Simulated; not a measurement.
**NaCl: stress in a strained cell**

NaCl is deformed so: zz strain of +2 %. What stress and forces result, by LAPW, PAW and all-electron datasets made for the crystal?

Computed with an electronic-structure code (DFT PBEsol, scalar-relativistic, unless a step's input says otherwise).

## 1. The structure to begin with

Symmetry: Pm-3m, No. 221, cubic system. Conventional cell: a = 2.860 Å, b = 2.860 Å, c = 2.860 Å, α = 90.00°, β = 90.00°, γ = 90.00°. Na (site symmetry m-3m) has 8 Cl at 2.48 Å as nearest neighbours. Cl (site symmetry m-3m) is surrounded by 8 Na at 2.48 Å.

Structure file:

```cif
data_structure
_symmetry_space_group_name_H-M 'P 1'
_symmetry_Int_Tables_number 1
_cell_length_a 2.8600
_cell_length_b 2.8600
_cell_length_c 2.8600
_cell_angle_alpha 90.000
_cell_angle_beta 90.000
_cell_angle_gamma 90.000
_cell_volume 23.39
loop_
_atom_site_label
_atom_site_type_symbol
_atom_site_fract_x
_atom_site_fract_y
_atom_site_fract_z
_atom_site_occupancy
Na1 Na 0.00000 0.00000 0.00000 1
Cl1 Cl 0.50000 0.50000 0.50000 1
```

Atoms are numbered in the order of the input: Na1, Cl2.

## 2. The deformed structure

Space group Pm-3m before, P4/mmm after.

## 3. All-electron LAPW

input.yaml

```yaml
crystal:
  lattice:
    - [2.86, 0.0, 0.0]
    - [0.0, 2.86, 0.0]
    - [0.0, 0.0, 2.9172]
  atoms:
    - { symbol: Na, position: [0.0, 0.0, 0.0] }
    - { symbol: Cl, position: [0.5, 0.5, 0.5] }
kpoints:
  mp_grid: { grid: [8, 8, 8] }
  band_path:
    path:
      - [0.0, 0.0, 0.0]
      - [0.0, 0.5, 0.0]
      - [0.5, 0.5, 0.0]
      - [0.0, 0.0, 0.0]
      - [0.0, 0.0, 0.5]
      - [0.0, 0.5, 0.5]
      - [0.5, 0.5, 0.5]
      - [0.0, 0.0, 0.5]
      - [0.0, 0.5, 0.0]
    npoints: 5
scf:
  occupations: { method: fermi_dirac, width: 0.02 }
hamiltonian:
  xc: pbesol
  pseudopotentials: { kind: all_electron, lapw: { basis_error: 0.00025 } }
output:
  forces: true
  stress: true
  eigenvalues: true
```

On the command line:

```bash
$ dft run input.yaml --threads 1 --pin off --max-ram 3072MiB --backend cpu --events-out ev --progress --plain --runs-dir out
```

The log of the run, shortened:

```text
LAPW: plane waves up to 8.144 Å⁻¹, error target 2.5e-4 eV per atom; small_component_spin mean_spin; Na in spheres of 1.269 Å, 9 of its electrons in bands, Dirac shells []; Cl in spheres of 1.224 Å, 15 of its electrons in bands, Dirac shells []
[...]
Pseudopotentials: kind: all_electron
Pseudopotential: Na, LAPW, valence charge 9, Koelling and Harmon's equation, gaussian nucleus
Pseudopotential: Cl, LAPW, valence charge 15, Koelling and Harmon's equation, gaussian nucleus
Functional definition: PBEsol
[...]
Crystal: 2 atoms, lattice volume = 23.862 Å³
Basis set: ecut = 252.67736998963275 eV, 219 PW (Γ), exchange–correlation at level 2
Bands: 16, of which v1, the nominal top of the filled ones, is band 12 counted from 1 (11 counted from 0)
Symmetry: 16 space group operations
Space group: P4/mmm (ITA 123), of the structure as read, at distance tolerance 2.9e-5 Å
k-points: 75 of 512
[...]
SCF iter   1: F=—  HF=-16950.732837 eV  |F-HF|=—  |Δ(HF+E_count)|=         —  Δρ=3.36e-2  dr2=4.04e-1  ethr=1.68e-3  ⟨swp⟩=2.1  Hψ=8213  notcnv=0
[...]
the basis was enlarged: its passes take 2.0 MiB over the memory plan, 1 of 1 planned eigensolver slots
[...]
SCF iter   6: F=-16950.466013 eV  HF=-16950.466013 eV  |F-HF|=3.76e-8  |Δ(HF+E_count)|=   1.55e-6  Δρ=1.25e-5  dr2=1.80e-8  ethr=3.47e-9  ⟨swp⟩=3.0  Hψ=3482  notcnv=0
[...]
the search or the solves at the SCF's close seem to have found levels that the self-consistency loop had missed (the run counts 1). By its estimate they hold under 1e-12 electrons; where the run keeps them, the occupations were computed again with them
NSCF: frozen V_eff on 41 k-points
SCF converged after 6 iterations
Free energy (F): -16950.466013 eV
[...]
E sigma→0 (E₀):  -16950.466013 eV
Fermi energy:    12.425358 eV
[...]
--- Forces (eV/Å), atoms counted from 1 ---
  atom   1  Na     0.00000000     0.00000000     0.00000000
  atom   2  Cl    -0.00000000    -0.00000000     0.00000000
[...]
--- Stress (GPa, compression-positive) ---
       56.412050       0.000000       0.000000
        0.000000      56.412050       0.000000
        0.000000       0.000000      51.631077
  P = ⅓ Tr σ = 54.8184 GPa (548.184 kbar)
--- Band table (eV; the first three rows and the last of 75) ---
  k-point 0: bands = ["-234.2906", "-173.4764", "-173.4693", "-173.4693", "-40.2718", "-12.3111", "-12.2965", "-12.2965", "-6.5308", "8.8016", "9.1463", "9.1463", "16.5844", "16.8837", "17.3653", "27.1083"]
[...]
```

It took 9.6 s on 1 thread of Arm Neoverse V1, shared host; peak memory 0.32 GiB.

In short: pressure 54.82 GPa; gap 4.14 eV, direct at R.

## 4. PAW with frozen cores

input.yaml

```yaml
crystal:
  lattice:
    - [2.86, 0.0, 0.0]
    - [0.0, 2.86, 0.0]
    - [0.0, 0.0, 2.9172]
  atoms:
    - { symbol: Na, position: [0.0, 0.0, 0.0] }
    - { symbol: Cl, position: [0.5, 0.5, 0.5] }
kpoints:
  mp_grid: { grid: [8, 8, 8] }
scf:
  occupations: { method: fermi_dirac, width: 0.02 }
hamiltonian:
  xc: pbesol
  pseudopotentials: { kind: paw }
output:
  forces: true
  stress: true
  eigenvalues: true
  efg: { contact_densities: true }
  write_density: true
  write_potential: true
  elf: true
  volumetric_format: npy
```

On the command line:

```bash
$ dft run input.yaml --threads 1 --pin off --max-ram 3072MiB --backend cpu --events-out ev --progress --plain --runs-dir out
```

The log of the run:

```text
Engine: dft
Pseudopotentials: kind: paw
Pseudopotential: Na, paw, valence charge 9, recommended cutoff 420 eV (normal)
Pseudopotential: Cl, paw, valence charge 7, recommended cutoff 420 eV (normal)
Functional definition: PBEsol
  exchange = pbesol_x
  correlation = pbesol_c
Crystal: 2 atoms, lattice volume = 23.862 Å³
Basis set: ecut = 420 eV, 461 PW (Γ), exchange–correlation on 40×40×40 points (8 copies of the dense FFT grid, shifted against one another)
Bands: 12, of which v1, the nominal top of the filled ones, is band 8 counted from 1 (7 counted from 0)
Symmetry: 16 space group operations
Space group: P4/mmm (ITA 123), of the structure as read, at distance tolerance 2.9e-5 Å
k-points: 75 of 512
Non-local potential: Na, projectors of the file, l = 0: 3, l = 1: 2, l = 2: 1
Non-local potential: Cl, projectors of the file, l = 0: 2, l = 1: 2, l = 2: 2
PAW form: soft (Blöchl's): semilocal exchange-correlation on the pseudo side does not see the compensation charge
PAW frozen core: Na, regenerated for the run's functional, and the local potential with it (the file was generated under x = pbe(κ = 0.804, μ = 0.2195149727645171), c = pbe(β = 0.06672455060314922))
PAW frozen core: Cl, regenerated for the run's functional, and the local potential with it (the file was generated under x = pbe(κ = 0.804, μ = 0.2195149727645171), c = pbe(β = 0.06672455060314922))
PAW one-centre angular grid: Na, 110 points (default); XC on 64 Gauss nodes
PAW one-centre angular grid: Cl, 110 points (default); XC on 64 Gauss nodes
Initial density: superposition of atomic densities (neutral atoms: chi_scale 0, normalization atom), corrected by the library's trained network
Initial wavefunctions: pseudopotential atomic-orbital guess
Functional: x = pbesol(κ = 0.804, μ = 0.12345679012345678), c = pbesol(β = 0.046)
SCF iter   1: F=—  HF=-2538.256785 eV  |F-HF|=—  |Δ(HF+E_count)|=         —  Δρ=5.69e-3  dr2=6.07e-3  ethr=1.77e-3  ⟨swp⟩=6.6  Hψ=5634  notcnv=0
preconditioner: auto → none  [insulator: Δε(μ)=4.074 eV  Ē_g=23.248 eV  σ=0.020 eV  W_gap=1.00  n_scr=6 (ndim 8)  ℏωp=28.4 eV  f_vac=0.000  D(μ)=0.00/eV (n_scr^D=0)  ε∞_Penn≈2.5]
SCF iter   2: F=—  HF=-2538.253575 eV  |F-HF|=—  |Δ(HF+E_count)|=   3.21e-3  Δρ=2.10e-3  dr2=7.86e-4  ethr=3.80e-5  ⟨swp⟩=2.9  Hψ=2348  notcnv=0
SCF iter   3: F=—  HF=-2538.253475 eV  |F-HF|=—  |Δ(HF+E_count)|=   1.00e-4  Δρ=4.83e-4  dr2=2.92e-5  ethr=4.91e-6  ⟨swp⟩=2.0  Hψ=1755  notcnv=0
SCF iter   4: F=—  HF=-2538.253424 eV  |F-HF|=—  |Δ(HF+E_count)|=   5.04e-5  Δρ=2.42e-4  dr2=1.37e-5  ethr=1.82e-7  ⟨swp⟩=2.0  Hψ=1493  notcnv=0
SCF iter   5: F=—  HF=-2538.253421 eV  |F-HF|=—  |Δ(HF+E_count)|=   3.69e-6  Δρ=1.26e-4  dr2=3.27e-6  ethr=8.57e-8  ⟨swp⟩=2.0  Hψ=1173  notcnv=0
SCF iter   6: F=—  HF=-2538.253419 eV  |F-HF|=—  |Δ(HF+E_count)|=   1.30e-6  Δρ=2.35e-5  dr2=1.23e-7  ethr=2.04e-8  ⟨swp⟩=2.4  Hψ=1417  notcnv=0
SCF iter   7: F=-2538.253419 eV  HF=-2538.253419 eV  |F-HF|=1.68e-9  |Δ(HF+E_count)|=   4.39e-8  Δρ=3.23e-6  dr2=2.35e-9  ethr=6.25e-10  ⟨swp⟩=7.0  Hψ=4426  notcnv=0
SCF 1 converged in 7 iterations: F = -2538.253419 eV  dr2 = 2.35e-9
SCF converged after 7 iterations
Free energy (F): -2538.253419 eV
Harris-Foulkes:  -2538.253419 eV  (|F-HF|=1.68e-9)
Internal energy: -2538.253419 eV  (E = F + TS)
E sigma→0 (E₀):  -2538.253419 eV
Fermi energy:    12.061021 eV
--- Per-component energies (eV) ---
  E_band       = -128.243018
  E_kinetic    = 294.240180
  E_local      = -1162.956518  (includes V_loc(G=0)·N_el)
  E_nonlocal   = 146.659649
  E_hartree    = 403.894391
  E_xc         = -149.751853
  E_vxc        = -178.249045  (∫ρ·V_xc dr)
  E_paw        = -895.348909  (= ΣΔE_a)
  E_vpaw       = -35.727133  (= ΣTr[D̂ρ^β])
  E_aug_tail   = 0.000103  (compensation charges beyond the density's cutoff)
  E_ewald      = -1175.123588
  E_core_change = 0.133126  (= ΣΔE_core)
  E_smearing   = -0.000000  (= −TS)
  E_closure    = 0.000000  (closes the sum)
  Σ components = -2538.253419   (vs F -2538.253419, Δ=0.00e0)
--- Forces (eV/Å), atoms counted from 1 ---
  atom   1  Na    -0.00000000     0.00000000     0.00000000
  atom   2  Cl     0.00000000    -0.00000000    -0.00000000
  max |Σ_I F_I| component: 4.88e-30 eV/Å
--- Stress (GPa, compression-positive) ---
       56.394908       0.000000       0.000000
        0.000000      56.394908       0.000000
        0.000000       0.000000      51.613831
  P = ⅓ Tr σ = 54.8012 GPa (548.012 kbar)
--- PAW observables at the nuclei: V_zz in 10²¹ V/m², potentials from the cell's mean, atoms counted from 1 ---
  atom   1  Na V_zz =    -0.114028   η = 0.0000   by run symmetry: allowed
            electrostatic potential = -982.518044 V   contact ρ = 5877.367502 e/Å³
  atom   2  Cl V_zz =    +1.127124   η = 0.0000   by run symmetry: allowed
            electrostatic potential = -1780.340431 V   contact ρ = 24015.300322 e/Å³
--- Band table (eV; the first three rows and the last of 75) ---
  k-point 0: bands = ["-40.5972", "-12.6323", "-12.6179", "-12.6179", "-6.8933", "8.4383", "8.7830", "8.7830", "16.2188", "16.5175", "17.0031", "26.7408"]
  k-point 1: bands = ["-40.5942", "-12.6956", "-12.6133", "-12.6133", "-6.7033", "7.3348", "8.8399", "8.8399", "16.7480", "17.0569", "17.8689", "25.7412"]
  k-point 2: bands = ["-40.5869", "-12.8408", "-12.6021", "-12.6021", "-6.2117", "5.3582", "8.9833", "8.9833", "17.4088", "17.7307", "20.7235", "24.0754"]
  k-point 74: bands = ["-40.5314", "-12.8103", "-12.8103", "-12.7812", "-3.3905", "5.1619", "5.1619", "5.3153", "15.9468", "16.0604", "16.0604", "26.6987"]
```

Wall time 2.7 s (1 thread of Arm Neoverse V1, shared host); peak memory 0.31 GiB.

This run gives: pressure 54.80 GPa; gap on the k mesh 4.14 eV; Vzz Na1 -0.11 (η = 0.00), Cl2 1.13 (η = 0.00) (10²¹ V/m²).

Density in a lattice plane of the grid's cell (edges 2.86 and 2.92 Å, at 0.000 of the third edge), which holds Na.

Values in e/Å³, 12 rows by 12 columns:
```
15.34 11.15  4.16  0.70  0.13  0.07  0.06  0.07  0.13  0.70  4.16 11.15
 5.88  4.01  1.37  0.31  0.11  0.09  0.08  0.09  0.11  0.31  1.37  4.01
 0.92  0.64  0.29  0.15  0.11  0.12  0.12  0.12  0.11  0.15  0.29  0.64
 0.14  0.12  0.10  0.11  0.13  0.15  0.16  0.15  0.13  0.11  0.10  0.12
 0.06  0.07  0.09  0.12  0.15  0.19  0.20  0.19  0.15  0.12  0.09  0.07
 0.06  0.06  0.09  0.12  0.16  0.20  0.21  0.20  0.16  0.12  0.09  0.06
 0.06  0.07  0.09  0.12  0.15  0.19  0.20  0.19  0.15  0.12  0.09  0.07
 0.14  0.12  0.10  0.11  0.13  0.15  0.16  0.15  0.13  0.11  0.10  0.12
 0.92  0.64  0.29  0.15  0.11  0.12  0.12  0.12  0.11  0.15  0.29  0.64
 5.88  4.01  1.37  0.31  0.11  0.09  0.08  0.09  0.11  0.31  1.37  4.01
15.34 11.15  4.16  0.70  0.13  0.07  0.06  0.07  0.13  0.70  4.16 11.15
20.75 15.52  6.18  1.03  0.15  0.06  0.05  0.06  0.15  1.03  6.18 15.52
```
Columns run along the first of these edges and rows up along the second, over one cell in 12 and 12 even steps from the bottom left corner. Atoms in the plane (fractional): Na at (0.00, 0.00).

ELF in the same plane.

Ten even steps from ' ' (0.01) to '@' (0.62):
```
--++**%%@@@@**--                  --**@@@@%%**++
**##%%@@@@%%==::                  ::==%%@@@@%%##
%%@@@@@@##++::..                  ..::++##@@@@@@
@@@@@@##++::                          ::++##@@@@
**++==--::            ......            ::--==++
::::....          ..............          ....::
                ..................              
              ......................            
            ..........................          
            ..........................          
            ..........................          
              ......................            
                ..................              
::::....          ..............          ....::
**++==--::            ......            ::--==++
@@@@@@##++::                          ::++##@@@@
%%@@@@@@##++::..                  ..::++##@@@@@@
**##%%@@@@%%==::                  ::==%%@@@@%%##
--++**%%@@@@**--                  --**@@@@%%**++
..--++##@@@@**--                  --**@@@@##++--
```
Columns run along the first of these edges and rows up along the second, over one cell in 24 and 20 even steps from the bottom left corner. Atoms in the plane (fractional): Na at (0.00, 0.00).

Both are smooth fields of the valence electrons: close to the nuclei they are not physical.

Maxima of ELF outside the ion cores: 0.87 in the shell around Cl, 0.7 Å from Cl.

## 5. All-electron PAW on datasets made for the crystal

Edit input.yaml of step 4 so:

```diff
@@ -14,3 +14,3 @@
   xc: pbesol
-  pseudopotentials: { kind: paw }
+  pseudopotentials: { kind: all_electron, datasets: crystal }
 output:
@@ -20,5 +20 @@
   efg: { contact_densities: true }
-  write_density: true
-  write_potential: true
-  elf: true
-  volumetric_format: npy
```

On the command line:

```bash
$ dft run input.yaml --threads 1 --pin off --max-ram 3072MiB --backend cpu --events-out ev --progress --plain --runs-dir out
```

The log of the run, shortened:

```text
[...]
Pseudopotentials: kind: all_electron
Pseudopotential: Na, paw, valence charge 9, recommended cutoff 280 eV (normal), Koelling and Harmon's equation, gaussian nucleus
Pseudopotential: Cl, paw, valence charge 7, recommended cutoff 280 eV (normal), Koelling and Harmon's equation, gaussian nucleus
Functional definition: PBEsol
[...]
Crystal: 2 atoms, lattice volume = 23.862 Å³
Basis set: ecut = 280 eV, 251 PW (Γ), exchange–correlation on 32×32×32 points (8 copies of the dense FFT grid, shifted against one another)
Bands: 12, of which v1, the nominal top of the filled ones, is band 8 counted from 1 (7 counted from 0)
Symmetry: 16 space group operations
Space group: P4/mmm (ITA 123), of the structure as read, at distance tolerance 2.9e-5 Å
k-points: 75 of 512
[...]
--- Forces (eV/Å), atoms counted from 1 ---
  atom   1  Na    -0.00000000     0.00000000     0.00000000
  atom   2  Cl     0.00000000    -0.00000000    -0.00000000
[...]
--- Stress (GPa, compression-positive) ---
       56.413742       0.000000       0.000000
        0.000000      56.413742       0.000000
        0.000000       0.000000      51.632519
  P = ⅓ Tr σ = 54.8200 GPa (548.200 kbar)
--- PAW observables at the nuclei: V_zz in 10²¹ V/m², potentials from the cell's mean, atoms counted from 1 ---
  atom   1  Na V_zz =    -0.120028   η = 0.0000   by run symmetry: allowed
            electrostatic potential = -981.441991 V   contact ρ = 5880.153235 e/Å³
  atom   2  Cl V_zz =    +1.114238   η = 0.0000   by run symmetry: allowed
            electrostatic potential = -1778.669522 V   contact ρ = 24039.959949 e/Å³
--- Band table (eV; the first three rows and the last of 75) ---
  k-point 0: bands = ["-40.2717", "-12.3112", "-12.2965", "-12.2965", "-6.5307", "8.8016", "9.1463", "9.1463", "16.5846", "16.8837"]
[...]
```

Run time: 6 s. Hardware: 1 thread of Arm Neoverse V1, shared host; peak memory 0.41 GiB.

Result: pressure 54.82 GPa; gap on the k mesh 4.14 eV; Vzz Na1 -0.12 (η = 0.00), Cl2 1.11 (η = 0.00) (10²¹ V/m²).

## 6. Stress and forces compared

Stress (GPa, compression positive):

| method | xx | yy | zz | yz | xz | xy |
| --- | --- | --- | --- | --- | --- | --- |
| LAPW | 56.41 | 56.41 | 51.63 | 0.00 | 0.00 | 0.00 |
| PAW | 56.39 | 56.39 | 51.61 | 0.00 | 0.00 | 0.00 |
| crystal datasets | 56.41 | 56.41 | 51.63 | 0.00 | 0.00 | 0.00 |

| method | pressure (GPa) | gap on the k mesh (eV) | Vzz Na1 (10²¹ V/m²) | Vzz Cl2 (10²¹ V/m²) | SCF cycles, all passes |
| --- | --- | --- | --- | --- | --- |
| LAPW | 54.82 | 4.14 | – | – | 6 |
| PAW | 54.80 | 4.14 | -0.11 | 1.13 | 7 |
| crystal datasets | 54.82 | 4.14 | -0.12 | 1.11 | 7 |

## 7. Outcome

```
                                 quantity                                              value
                                 pressure  LAPW 54.82, PAW 54.80, crystal datasets 54.82 GPa
largest shear or deviatoric stress (LAPW)                                           3.19 GPa
```

**Reading.** The largest part of the stress beyond the pressure is 3.19 GPa in size, in the zz component; the atoms are carried along and not relaxed. No run of the undeformed cell stands beside it, so the pressure holds what the given cell had before the change. PAW: stress within 0.02 GPa of LAPW. Crystal datasets: stress within 0.01 GPa of LAPW.
